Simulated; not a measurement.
# Zn8S8N: the cost of one run

Method: DFT PBE, scalar-relativistic, plane waves, PAW.

2 further runs of the same task are left out: 2 set aside as unsound or not needed.

## (1) Starting point

It takes space group F-43m (No. 216, cubic). Conventional cell: a = 5.442 Å, b = 5.442 Å, c = 5.442 Å, α = 90.00°, β = 90.00°, γ = 90.00°. Zn (site symmetry -43m) has 4 S at 2.36 Å as nearest neighbours. S (site symmetry -43m) is surrounded by 4 Zn at 2.36 Å.

Structure file:

```cif
data_structure
_symmetry_space_group_name_H-M 'F-43m'
_symmetry_Int_Tables_number 216
_cell_length_a 5.4423
_cell_length_b 5.4423
_cell_length_c 5.4423
_cell_angle_alpha 90.000
_cell_angle_beta 90.000
_cell_angle_gamma 90.000
_cell_volume 161.19
loop_
_atom_site_label
_atom_site_type_symbol
_atom_site_symmetry_multiplicity
_atom_site_Wyckoff_symbol
_atom_site_fract_x
_atom_site_fract_y
_atom_site_fract_z
_atom_site_occupancy
Zn1 Zn 4 a 0.00000 0.00000 0.00000 1
S1 S 4 d 0.25000 0.25000 0.75000 1
```

It goes back to an entry of the Materials Project.

This cell was relaxed beforehand with the same method: volume 20.15 Å³/atom, gap on the mesh 2.02 eV.

The host's static dielectric tensor, from an earlier linear-response run, has a mean of 9.37.

E(σ→0) = -33772.0504 eV for 16 atoms, gap 1.89 eV on its own mesh.

## (2) Setting up the defect

The extra atom is put at (0.750, 0.750, 0.750) of the supercell, the middle of a void of radius 2.36 Å. The other atoms start on their ideal sites. Its neighbours are 4 S at 2.36 Å, 6 Zn at 2.72 Å.

## (3) Relaxing the defect, charge 0

input.yaml

```yaml
crystal:
  lattice:
    - [0.0, 5.4423087484, -5.4423087484]
    - [5.4423087484, 5.4423087484, 0.0]
    - [5.4423087484, 0.0, -5.4423087484]
  atoms:
    - { symbol: Zn, position: [0.5, 0.5, 0.0], spin: 0.091 }
    - { symbol: Zn, position: [0.5, 0.0, 0.0], spin: 0.091 }
    - { symbol: Zn, position: [1.0, 0.5, 0.0], spin: 0.091 }
    - { symbol: Zn, position: [1.0, 0.0, 0.0] }
    - { symbol: Zn, position: [0.5, 0.5, 0.5] }
    - { symbol: Zn, position: [0.5, 0.0, 0.5], spin: 0.091 }
    - { symbol: Zn, position: [1.0, 0.5, 0.5], spin: 0.091 }
    - { symbol: Zn, position: [1.0, 0.0, 0.5], spin: 0.091 }
    - { symbol: S, position: [0.375, 0.375, 0.375] }
    - { symbol: S, position: [0.375, 0.875, 0.375] }
    - { symbol: S, position: [0.875, 0.375, 0.375] }
    - { symbol: S, position: [0.875, 0.875, 0.375], spin: 0.091 }
    - { symbol: S, position: [0.375, 0.375, 0.875] }
    - { symbol: S, position: [0.375, 0.875, 0.875], spin: 0.091 }
    - { symbol: S, position: [0.875, 0.375, 0.875], spin: 0.091 }
    - { symbol: S, position: [0.875, 0.875, 0.875], spin: 0.091 }
    - { symbol: "N", position: [0.75, 0.75, 0.75], spin: 0.091 }
  host:
    lattice:
      - [0.0, 2.7211543742, 2.7211543742]
      - [2.7211543742, 0.0, 2.7211543742]
      - [2.7211543742, 2.7211543742, 0.0]
    atoms:
      - { symbol: Zn, position: [0.0, 0.0, 0.0] }
      - { symbol: S, position: [0.25, 0.25, 0.25] }
basis:
  ecutwfc: 420
  xc_grid: 2
kpoints:
  mp_grid: { grid: [1, 1, 1], shift: [0.0, 0.0, 0.0] }
hamiltonian:
  xc: pbe
scf:
  occupations: { method: gaussian, width: 0.01 }
output:
  forces: true
  stress: false
  eigenvalues: true
  populations: true
  charged_corrections:
    defect_position: [0.75, 0.75, 0.75]
    epsilon: [[9.3732, 0.0, 0.0], [0.0, 9.3732, 0.0], [0.0, 0.0, 9.3732]]
magnetization:
  spin_polarized: true
relax:
  adjacent_minimum: "off"
  f_tol: 0.025
  max_steps: 45
```

Run with:

```sh
> dft run input.yaml --threads 4 --pin off --max-ram 8192MiB --backend cpu --events-out ev --progress --plain --runs-dir out
```

Q: Estimate wall time and peak memory on 4 threads of Intel Xeon Platinum 8175M at 2.50GHz (Skylake/Cascade Lake), shared host.

About 10 s, with a peak of 0.64 GiB.
